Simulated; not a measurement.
# BaMg2P2: normal modes and further scans

Aim: for BaMg2P2, compute the harmonic modes and trace the energy along mode 4.

Computed with an electronic-structure code (DFT LDA, scalar-relativistic, plane waves, PAW, unless a step's input says otherwise).

### 1 The starting structure

The structure is trigonal, space group P-3m1 (No. 164). The conventional cell has a = 4.374 Å, b = 4.374 Å, c = 7.627 Å, α = 90.00°, β = 90.00°, γ = 120.00°. Ba (site symmetry -3m) is surrounded by 6 P at 3.30 Å. Mg (site symmetry 3m) is surrounded by 4 P at 2.62 to 2.64 Å. P (site symmetry 3m) has 4 Mg at 2.62 to 2.64 Å and 3 Ba at 3.30 Å as nearest neighbours.

As a file:

```xyz
5
Lattice="4.3743 0.0000 0.0000 -2.1871 3.7882 0.0000 0.0000 0.0000 7.6267" Properties=species:S:1:pos:R:3 pbc="T T T"
Ba    0.0000    0.0000    0.0000
Mg    2.1871    1.2627    2.8839
Mg    0.0000    2.5255    4.7428
P     2.1871    1.2627    5.5007
P     0.0000    2.5255    2.1259
```

Source of the structure: the Materials Project (structure only).

### 2 A first look at the start

Contents of input.yaml:

```yaml
crystal:
  lattice:
    - [4.3742770079, 0.0, 0.0]
    - [-2.1871385039, 3.788235012, 0.0]
    - [0.0, 0.0, 7.62668553]
  atoms:
    - { symbol: Ba, position: [0.0, 0.0, 0.0] }
    - { symbol: Mg, position: [0.66666667, 0.33333333, 0.37813727] }
    - { symbol: Mg, position: [0.33333333, 0.66666667, 0.62186273] }
    - { symbol: P, position: [0.66666667, 0.33333333, 0.72124853] }
    - { symbol: P, position: [0.33333333, 0.66666667, 0.27875147] }
basis:
  ecutwfc: 420
kpoints:
  mp_grid: { grid: [6, 6, 4] }
hamiltonian:
  xc: lda
scf:
  occupations: { method: gaussian, width: 0.1 }
output:
  forces: true
  stress: true
  eigenvalues: true
```

Command:

```sh
dft run input.yaml --threads 2 --pin off --max-ram 2560MiB --backend cpu --events-out ev --progress --plain --runs-dir out
```

Output (excerpt; [...] marks lines left out):

```text
Warning: RAYON_NUM_THREADS=2 ignored (pool sized by the plan → 2); use --threads N
[...]
Pseudopotentials: kind: paw
Pseudopotential: Ba, paw, valence charge 10, recommended cutoff 420 eV (normal), Ba.paw
Pseudopotential: Mg, paw, valence charge 10, recommended cutoff 420 eV (normal), Mg.paw
Pseudopotential: P, paw, valence charge 5, recommended cutoff 420 eV (normal), P.paw
Functional definition: SPW92
[...]
Crystal: 5 atoms, lattice volume = 126.380 Å³
Basis set: ecut = 420 eV, 2503 PW (Γ)
Bands: 25, of which v1, the nominal top of the filled ones, is band 20 counted from 1 (19 counted from 0)
Symmetry: 12 space group operations
Space group: P-3m1 (ITA 164), of the structure as read, at distance tolerance 5.0e-5 Å
k-points: 24 of 144
[...]
SCF iter   1: F=—  HF=-11039.580223 eV  |F-HF|=—  |Δ(HF+E_count)|=         —  Δρ=5.57e-3  dr2=3.75e-2  ethr=1.77e-3  ⟨swp⟩=7.6  Hψ=3372  notcnv=0
[...]
SCF iter   7: F=-11039.563235 eV  HF=-11039.563235 eV  |F-HF|=1.50e-9  |Δ(HF+E_count)|=   3.57e-8  Δρ=1.35e-6  dr2=5.57e-9  ethr=2.50e-10  ⟨swp⟩=10.4  Hψ=3191  notcnv=0
[...]
SCF converged after 7 iterations
Free energy (F): -11039.563235 eV
[...]
E sigma→0 (E₀):  -11039.563235 eV
Fermi energy:    6.491475 eV
[...]
--- Forces (eV/Å), atoms counted from 1 ---
  atom   1  Ba    -0.00000000    -0.00000000     0.00000000
  atom   2  Mg    -0.00000000     0.00000000    -0.06050654
  atom   3  Mg     0.00000000    -0.00000000     0.06050654
  atom   4  P      0.00000000     0.00000000     0.17144106
  atom   5  P     -0.00000000    -0.00000000    -0.17144106
[...]
--- Stress (GPa, compression-positive) ---
       -2.816647      -0.000000       0.000000
        0.000000      -2.816647       0.000000
        0.000000       0.000000      -3.209278
  P = ⅓ Tr σ = -2.9475 GPa (-29.475 kbar)
--- Band table (eV; the first three rows and the last of 24) ---
  k-point 0: bands = ["-68.2834", "-68.2814", "-35.7209", "-35.7119", "-35.7101", "-35.7101", "-35.7017", "-35.7017", "-21.0944", "-6.5460", "-6.0990", "-6.0990", "-3.5735", "-2.3229", "2.7077", "5.1738", "5.1738", "5.9023", "5.9698", "5.9698", "7.6833", "8.4668", "8.5484", "9.3672", "9.3672"]
[...]
```

Run time: 2.5 s. Hardware: 2 threads of an x86-64 CPU, shared host; peak memory 0.52 GiB.

The cell is taken as given, not relaxed at this level.

### 3 Zero of the scan

Contents of input.yaml:

```yaml
crystal:
  lattice:
    - [4.3742770079, 0.0, 0.0]
    - [-2.1871385039, 3.788235012, 0.0]
    - [0.0, 0.0, 7.62668553]
  atoms:
    - { symbol: Ba, position: [0.0, 0.0, 0.0] }
    - { symbol: Mg, position: [0.6666666667, 0.3333333333, 0.37813727] }
    - { symbol: Mg, position: [0.3333333333, 0.6666666667, 0.62186273] }
    - { symbol: P, position: [0.6666666667, 0.3333333333, 0.72124853] }
    - { symbol: P, position: [0.3333333333, 0.6666666667, 0.27875147] }
basis:
  ecutwfc: 420
kpoints:
  mp_grid: { grid: [9, 9, 4] }
hamiltonian:
  xc: lda
scf:
  occupations: { method: gaussian, width: 0.05 }
output:
  forces: true
  stress: true
  eigenvalues: true
  write_density: true
  write_potential: true
  elf: true
  volumetric_format: npy
```

Command:

```sh
dft run input.yaml --threads 2 --pin off --max-ram 2560MiB --backend cpu --events-out ev --progress --plain --runs-dir out
```

Output (excerpt; [...] marks lines left out):

```text
Warning: RAYON_NUM_THREADS=2 ignored (pool sized by the plan → 2); use --threads N
[...]
[... 5 set-up lines as earlier in the session ...]
[...]
Crystal: 5 atoms, lattice volume = 126.380 Å³
Basis set: ecut = 420 eV, 2503 PW (Γ)
Bands: 25, of which v1, the nominal top of the filled ones, is band 20 counted from 1 (19 counted from 0)
[... 2 set-up lines as earlier in the session ...]
k-points: 43 of 324
[...]
SCF iter   1: F=—  HF=-11039.584554 eV  |F-HF|=—  |Δ(HF+E_count)|=         —  Δρ=5.60e-3  dr2=3.83e-2  ethr=1.77e-3  ⟨swp⟩=8.3  Hψ=6233  notcnv=0
[...]
SCF iter   7: F=-11039.567402 eV  HF=-11039.567402 eV  |F-HF|=2.59e-9  |Δ(HF+E_count)|=   3.73e-8  Δρ=1.53e-6  dr2=7.29e-9  ethr=2.50e-10  ⟨swp⟩=15.2  Hψ=8979  notcnv=0
[...]
SCF converged after 7 iterations
Free energy (F): -11039.567402 eV
[...]
E sigma→0 (E₀):  -11039.567402 eV
Fermi energy:    6.508803 eV
[...]
--- Forces (eV/Å), atoms counted from 1 ---
  atom   1  Ba     0.00000000     0.00000000     0.00000000
  atom   2  Mg    -0.00000000     0.00000000    -0.06123914
  atom   3  Mg     0.00000000    -0.00000000     0.06123914
  atom   4  P      0.00000000     0.00000000     0.17291862
  atom   5  P      0.00000000    -0.00000000    -0.17291862
[...]
--- Stress (GPa, compression-positive) ---
       -2.832773       0.000000       0.000000
        0.000000      -2.832773       0.000000
        0.000000       0.000000      -3.200387
  P = ⅓ Tr σ = -2.9553 GPa (-29.553 kbar)
--- Band table (eV; the first three rows and the last of 43) ---
[... band rows left out ...]
[...]
```

Wall time 5.1 s (2 threads of an x86-64 CPU, shared host); peak memory 0.56 GiB.

Density in a lattice plane of the grid's cell (edges 4.37 and 7.63 Å, at 0.333 of the third edge), which holds Mg and P.

Ten even steps from ' ' (0.02 e/Å³) to '@' (20.62 e/Å³):
```
                            
                            
                            
                            
                            
                            
                            
                            
                            
                            
                  ....      
                --@@##..    
                --@@##..    
                            
                            
                            
                            
                            
                            
                            
```
Columns run along the first of these edges and rows up along the second, over one cell in 14 and 20 even steps from the bottom left corner. Atoms in the plane (fractional): Mg at (0.67, 0.38), P at (0.67, 0.72).

ELF in the same plane.

Ten even steps from '0' (0.01) to '9' (0.86):
```
24553101455311
11221126898742
20001369999985
52113799978998
74125899400699
84125899300599
73114899856899
52013689999997
31112357888875
22112222111122
33443210243101
56666411433401
77777621434403
88888740233115
78887752000136
55555543211235
22222221111112
11211000000000
23443100000000
35664100111001
```
Columns run along the first of these edges and rows up along the second, over one cell in 14 and 20 even steps from the bottom left corner. Atoms in the plane (fractional): Mg at (0.67, 0.38), P at (0.67, 0.72).

Both are smooth fields of the valence electrons: close to the nuclei they are not physical.

The highest ELF values outside the cores: 0.88 on the P–Mg line, 1.1 Å from P; 0.86 in the shell around P, 1.0 Å from P.

The reference gives a free energy of -11039.5674 eV, pressure -2.96 GPa, largest force 0.173 eV/Å and gap on the mesh 1.08 eV.

### 4 Harmonic modes of this cell

Changes to input.yaml since step 3:

```diff
@@ -20,8 +20,8 @@
 output:
-  forces: true
-  stress: true
   eigenvalues: true
-  write_density: true
-  write_potential: true
-  elf: true
-  volumetric_format: npy
+phonons:
+  method: fd
+  supercell: [1, 1, 1]
+  amplitude: 0.02
+  eigenvectors: true
+  dielectric: false
```

Command:

```sh
dft run input.yaml --threads 2 --pin off --max-ram 2560MiB --backend cpu --events-out ev --progress --plain --runs-dir out
```

Output (excerpt; [...] marks lines left out):

```text
Warning: RAYON_NUM_THREADS=2 ignored (pool sized by the plan → 2); use --threads N
[...]
[... 5 set-up lines as earlier in the session ...]
[...]
Crystal: 5 atoms, lattice volume = 126.380 Å³
Basis set: ecut = 420 eV, 2503 PW (Γ)
Bands: 25, of which v1, the nominal top of the filled ones, is band 20 counted from 1 (19 counted from 0)
[... 1 set-up line as earlier in the session ...]
k-points: 43 of 324
[...]
SCF iter   1: F=—  HF=-11039.584554 eV  |F-HF|=—  |Δ(HF+E_count)|=         —  Δρ=5.60e-3  dr2=3.83e-2  ethr=1.77e-3  ⟨swp⟩=8.3  Hψ=6233  notcnv=0
[...]
Symmetry: 2 space group operations
[...]
  atom   4  P     -0.00000000     0.00000000     0.17292938
  atom   5  P      0.00000000    -0.00000000    -0.17292938
[...]
--- Band table (eV; the first three rows and the last of 43) ---
[... band rows left out ...]
[...]
--- Phonons: 5 displaced members + reference (amplitude 0.02 Å, Σ member SCF iterations 32) ---
  symmetry images taken by strict's conditions (phonons.symmetry_images: auto; settled by a core's charge or kinetic-energy density on sites where symmetry forbids the force that would show it, while other sites can bear one)
  ASR residual: 3.109e-4 → 0.000e0 eV/Å²; symmetrization residual: 1.498e-4 eV/Å²
  largest component of a force at the reference: 1.7e-1 eV/Å
  ASR residual per site (eV/Å²): 3.11e-4 1.51e-5 1.51e-5 1.78e-4 1.78e-4
  Γ frequencies (cm⁻¹): 0.00 0.00 0.00 92.06 92.06 134.28 141.89 141.89 247.24 267.37 268.72 268.72 277.74 277.74 298.33
  density of states and harmonic sums: on the 16×16×8 q-mesh, interpolated from the force constants of a 1×1×1 supercell (no non-analytic term)
  largest difference from the sums on the solved wave vectors: F 5.38e-1 eV, S 7.96e-4 and C_V 2.58e-4 eV/K
[...]
```

Wall time 49 s (2 threads of an x86-64 CPU, shared host); peak memory 0.69 GiB.

The modes, lowest first (cm⁻¹, without the LO–TO term): 1: 0, 2: 0, 3: 0, 4: 92, 5: 92, 6: 134, 7: 142, 8: 142, 9: 247, 10: 267, 11: 269, 12: 269, 13: 278, 14: 278, 15: 298. Three modes near zero are the rigid translations.

### 5 Setting up a frozen normal mode

Mode 4 of the phonon run on this cell, counted from the lowest, is frozen in: each atom moves by x times its row below, so x is the largest displacement.

```
atom      ux     uy     uz
 Ba1   0.755  0.000  0.000
 Mg2  -1.000  0.000  0.000
 Mg3  -1.000  0.000  0.000
  P4  -0.888  0.000  0.000
  P5  -0.888  0.000  0.000
```

### 6 Point x = -0.300 Å

Contents of input.yaml:

```yaml
crystal:
  lattice:
    - [4.3742770079, 0.0, 0.0]
    - [-2.1871385039, 3.788235012, 0.0]
    - [0.0, 0.0, 7.62668553]
  atoms:
    - { symbol: Ba, position: [-0.0517529682, 0.0, 0.0] }
    - { symbol: Mg, position: [0.7352494289, 0.3333333333, 0.37813727] }
    - { symbol: Mg, position: [0.4019160956, 0.6666666667, 0.62186273] }
    - { symbol: P, position: [0.7275774431, 0.3333333333, 0.72124853] }
    - { symbol: P, position: [0.3942441098, 0.6666666667, 0.27875147] }
basis:
  ecutwfc: 420
kpoints:
  mp_grid: { grid: [9, 9, 4] }
hamiltonian:
  xc: lda
scf:
  occupations: { method: gaussian, width: 0.05 }
output:
  forces: true
  stress: true
  eigenvalues: true
```

Command:

```sh
dft run input.yaml --threads 2 --pin off --max-ram 2560MiB --backend cpu --events-out ev --progress --plain --runs-dir out
```

Output (excerpt; [...] marks lines left out):

```text
Warning: RAYON_NUM_THREADS=2 ignored (pool sized by the plan → 2); use --threads N
[...]
[... 5 set-up lines as earlier in the session ...]
[...]
Crystal: 5 atoms, lattice volume = 126.380 Å³
Basis set: ecut = 420 eV, 2503 PW (Γ)
Bands: 25, of which v1, the nominal top of the filled ones, is band 20 counted from 1 (19 counted from 0)
[... 1 set-up line as earlier in the session ...]
Space group: C2 (ITA 5), of the structure as read, at distance tolerance 5.0e-5 Å
k-points: 95 of 324 (time reversal used)
[...]
SCF iter   1: F=—  HF=-11039.317866 eV  |F-HF|=—  |Δ(HF+E_count)|=         —  Δρ=5.67e-3  dr2=3.97e-2  ethr=1.77e-3  ⟨swp⟩=8.3  Hψ=13720  notcnv=0
[...]
SCF iter   7: F=-11039.300490 eV  HF=-11039.300490 eV  |F-HF|=1.95e-9  |Δ(HF+E_count)|=   3.50e-8  Δρ=1.56e-6  dr2=6.08e-9  ethr=2.50e-10  ⟨swp⟩=7.2  Hψ=10741  notcnv=0
[...]
SCF converged after 7 iterations
Free energy (F): -11039.300490 eV
[...]
E sigma→0 (E₀):  -11039.300490 eV
Fermi energy:    6.504643 eV
[...]
--- Forces (eV/Å), atoms counted from 1 ---
  atom   1  Ba     1.12191042    -0.00000000    -0.00000000
  atom   2  Mg    -0.22552222     0.05828146     0.01752556
  atom   3  Mg    -0.22552222    -0.05828146    -0.01752556
  atom   4  P     -0.33543217     0.18873604    -0.10985385
  atom   5  P     -0.33543217    -0.18873604     0.10985385
[...]
--- Stress (GPa, compression-positive) ---
       -2.106786      -0.000000      -0.000000
       -0.000000      -2.600262      -1.034832
       -0.000000      -1.034832      -1.007222
  P = ⅓ Tr σ = -1.9048 GPa (-19.048 kbar)
--- Band table (eV; the first three rows and the last of 95) ---
[... band rows left out ...]
[...]
```

Run time: 12 s. Hardware: 2 threads of an x86-64 CPU, shared host; peak memory 0.63 GiB.

### 7 Changing settings: mp_grid.shift [0.5, 0.5, 0.5]

Changes to input.yaml since step 6:

```diff
@@ -14,3 +14,3 @@
 kpoints:
-  mp_grid: { grid: [9, 9, 4] }
+  mp_grid: { grid: [9, 9, 4], shift: [0.5, 0.5, 0.5] }
 hamiltonian:
@@ -21,3 +21,3 @@
   forces: true
+  eigenvalues: true
   stress: true
-  eigenvalues: true
```

Command:

```sh
dft run input.yaml --threads 2 --pin off --max-ram 2560MiB --backend cpu --events-out ev --progress --plain --runs-dir out
```

Output (excerpt; [...] marks lines left out):

```text
Warning: crystal.symmetry: narrowed to the stabiliser of the k-point mesh — unitary ops 2 → 1; excluded 1 operation that carries a point of the 9×9×4 mesh (shift [0.5, 0.5, 0.5]) off the mesh (the run samples exactly the mesh kpoints.mp_grid names, as under crystal.symmetry.detect: false, [...]
Warning: RAYON_NUM_THREADS=2 ignored (pool sized by the plan → 2); use --threads N
[...]
[... 5 set-up lines as earlier in the session ...]
[...]
Crystal: 5 atoms, lattice volume = 126.380 Å³
Basis set: ecut = 420 eV, 2503 PW (Γ)
Bands: 25, of which v1, the nominal top of the filled ones, is band 20 counted from 1 (19 counted from 0)
Symmetry: 1 space group operations
k-points: 162 of 324 (time reversal used)
[...]
SCF iter   1: F=—  HF=-11039.318163 eV  |F-HF|=—  |Δ(HF+E_count)|=         —  Δρ=5.67e-3  dr2=3.98e-2  ethr=1.77e-3  ⟨swp⟩=8.3  Hψ=23453  notcnv=0
[...]
SCF iter   7: F=-11039.300727 eV  HF=-11039.300727 eV  |F-HF|=1.96e-9  |Δ(HF+E_count)|=   3.74e-8  Δρ=1.55e-6  dr2=6.33e-9  ethr=2.50e-10  ⟨swp⟩=7.3  Hψ=18430  notcnv=0
[...]
SCF converged after 7 iterations
Free energy (F): -11039.300727 eV
[...]
E sigma→0 (E₀):  -11039.300727 eV
Fermi energy:    6.495701 eV
[...]
--- Forces (eV/Å), atoms counted from 1 ---
  atom   1  Ba     1.12235591    -0.00014961    -0.00003027
  atom   2  Mg    -0.22544839     0.05833768     0.01734308
  atom   3  Mg    -0.22548586    -0.05827644    -0.01722003
  atom   4  P     -0.33568755     0.18887612    -0.10986135
  atom   5  P     -0.33573163    -0.18878802     0.10976875
[...]
--- Stress (GPa, compression-positive) ---
       -2.107483       0.001002       0.000083
        0.001002      -2.601032      -1.034949
        0.000083      -1.034949      -1.005368
  P = ⅓ Tr σ = -1.9046 GPa (-19.046 kbar)
--- Band table (eV; the first three rows and the last of 162) ---
[... band rows left out ...]
[...]
```

Wall time 22 s (2 threads of an x86-64 CPU, shared host); peak memory 0.76 GiB.

```
    run     ending  energy change  pressure (GPa)  gap (eV)  force (eV/Å)  cycles  time
 step 6  converged              0            -1.9      1.29          1.12       7  12 s
variant  converged   0.0 meV/atom            -1.9      1.33          1.12       7  22 s
```

Changing the k-point mesh moves the energy by 0.0 meV/atom, and the gap on the mesh goes from 1.29 to 1.33 eV. Sampling errors of the energy have no fixed sign. A gap read on a mesh depends on which points the mesh holds, and a coarse mesh shifts the density too. Cost: 22 s against 12 s.

### 8 At x = 0.225 Å

Contents of input.yaml:

```yaml
crystal:
  lattice:
    - [4.3742770079, 0.0, 0.0]
    - [-2.1871385039, 3.788235012, 0.0]
    - [0.0, 0.0, 7.62668553]
  atoms:
    - { symbol: Ba, position: [0.0388147261, 0.0, 0.0] }
    - { symbol: Mg, position: [0.615229595, 0.3333333333, 0.37813727] }
    - { symbol: Mg, position: [0.2818962617, 0.6666666667, 0.62186273] }
    - { symbol: P, position: [0.6209835843, 0.3333333333, 0.72124853] }
    - { symbol: P, position: [0.287650251, 0.6666666667, 0.27875147] }
basis:
  ecutwfc: 420
kpoints:
  mp_grid: { grid: [9, 9, 4] }
hamiltonian:
  xc: lda
scf:
  occupations: { method: gaussian, width: 0.05 }
output:
  forces: true
  stress: true
  eigenvalues: true
  write_density: true
  write_potential: true
  elf: true
  volumetric_format: npy
```

Command:

```sh
dft run input.yaml --threads 2 --pin off --max-ram 2560MiB --backend cpu --events-out ev --progress --plain --runs-dir out
```

Output (excerpt; [...] marks lines left out):

```text
[...]
SCF converged after 7 iterations
Free energy (F): -11039.421831 eV
[...]
E sigma→0 (E₀):  -11039.421831 eV
Fermi energy:    6.500066 eV
[...]
--- Forces (eV/Å), atoms counted from 1 ---
  atom   1  Ba    -0.79898989     0.00000000     0.00000000
  atom   2  Mg     0.16992806     0.03374075    -0.01667855
  atom   3  Mg     0.16992806    -0.03374075     0.01667855
  atom   4  P      0.22956423     0.10342569     0.01799270
  atom   5  P      0.22956423    -0.10342569    -0.01799270
[...]
--- Stress (GPa, compression-positive) ---
       -2.401591      -0.000000      -0.000000
       -0.000000      -2.722910      -0.572212
       -0.000000      -0.572212      -1.990911
  P = ⅓ Tr σ = -2.3718 GPa (-23.718 kbar)
--- Band table (eV; the first three rows and the last of 95) ---
  k-point 0: bands = ["-68.3048", "-68.3028", "-35.7431", "-35.7343", "-35.7323", "-35.7320", "-35.7220", "-35.7219", "-21.0540", "-6.5649", "-6.0905", "-6.0692", "-3.5772", "-2.3009", "2.7247", "5.1748", "5.2250", "5.8488", "5.8654", "5.8928", "7.6325", "8.2008", "8.5083", "9.4425", "9.6377"]
[...]
```

Run time: 19 s. Hardware: 2 threads of an x86-64 CPU, shared host; peak memory 0.63 GiB.

Axes a, b and c in the maps are those of this run's conventional cell (a, b, c = 7.576, 4.374, 7.627 Å).

Density in a lattice plane of the grid's cell (edges 7.58 and 7.63 Å, at 0.046 of the third edge), which holds Mg and P.

Values in e/Å³, 12 rows by 12 columns:
```
 1.35  0.86  0.13  0.03  0.02  0.03  0.06  0.11  0.14  0.11  0.16  0.84
 0.23  0.13  0.06  0.04  0.04  0.06  0.14  0.40  0.58  0.39  0.15  0.14
 0.03  0.04  0.06  0.08  0.11  0.11  0.27  0.71  0.19  0.64  0.22  0.06
 0.02  0.04  0.07  0.78 12.83  0.74  0.27  0.68  0.46  0.63  0.19  0.05
 0.02  0.03  0.05  0.92 15.27  0.84  0.15  0.31  0.45  0.29  0.10  0.03
 0.01  0.02  0.05  0.13  0.21  0.13  0.10  0.13  0.21  0.13  0.05  0.02
 0.02  0.03  0.10  0.29  0.45  0.31  0.15  0.85 15.27  0.92  0.05  0.03
 0.02  0.05  0.19  0.63  0.46  0.68  0.27  0.74 12.82  0.78  0.07  0.04
 0.03  0.06  0.22  0.64  0.19  0.71  0.27  0.11  0.11  0.08  0.06  0.04
 0.23  0.14  0.15  0.39  0.58  0.40  0.14  0.06  0.04  0.04  0.06  0.13
 1.35  0.84  0.16  0.11  0.14  0.11  0.06  0.03  0.02  0.03  0.13  0.86
 0.83  1.34  0.24  0.04  0.04  0.04  0.04  0.04  0.04  0.04  0.24  1.34
```
Columns run along the first of these edges and rows up along the second, over one cell in 12 and 12 even steps from the bottom left corner. Atoms in the plane (fractional): Mg at (0.33, 0.62), Mg at (0.67, 0.38), P at (0.33, 0.28), P at (0.67, 0.72).

ELF in the same plane.

Values, 12 rows by 12 columns:
```
0.85 0.86 0.26 0.03 0.04 0.04 0.13 0.44 0.70 0.43 0.20 0.84
0.48 0.22 0.06 0.12 0.12 0.25 0.66 0.85 0.85 0.83 0.32 0.19
0.02 0.05 0.14 0.09 0.05 0.21 0.85 0.76 0.03 0.67 0.69 0.11
0.03 0.08 0.12 0.21 0.37 0.19 0.80 0.80 0.21 0.74 0.68 0.18
0.02 0.05 0.07 0.24 0.35 0.21 0.50 0.79 0.83 0.78 0.50 0.10
0.02 0.04 0.17 0.17 0.07 0.18 0.28 0.18 0.07 0.17 0.17 0.04
0.02 0.10 0.50 0.78 0.83 0.79 0.50 0.21 0.35 0.24 0.07 0.05
0.03 0.18 0.68 0.74 0.21 0.80 0.80 0.18 0.37 0.21 0.12 0.08
0.02 0.11 0.69 0.67 0.03 0.76 0.85 0.21 0.05 0.09 0.14 0.05
0.48 0.19 0.32 0.83 0.85 0.85 0.66 0.25 0.12 0.12 0.06 0.22
0.85 0.84 0.20 0.43 0.70 0.44 0.13 0.04 0.04 0.03 0.26 0.86
0.14 0.84 0.49 0.06 0.11 0.05 0.04 0.05 0.11 0.06 0.49 0.84
```
Columns run along the first of these edges and rows up along the second, over one cell in 12 and 12 even steps from the bottom left corner. Atoms in the plane (fractional): Mg at (0.33, 0.62), Mg at (0.67, 0.38), P at (0.33, 0.28), P at (0.67, 0.72).

Both are smooth fields of the valence electrons: close to the nuclei they are not physical.

Outside the cores ELF peaks at 0.88 on the P–Mg line, 1.0 Å from P; 0.87 in the shell around P, 1.0 Å from P.

(Continued in part 2 of 2.)
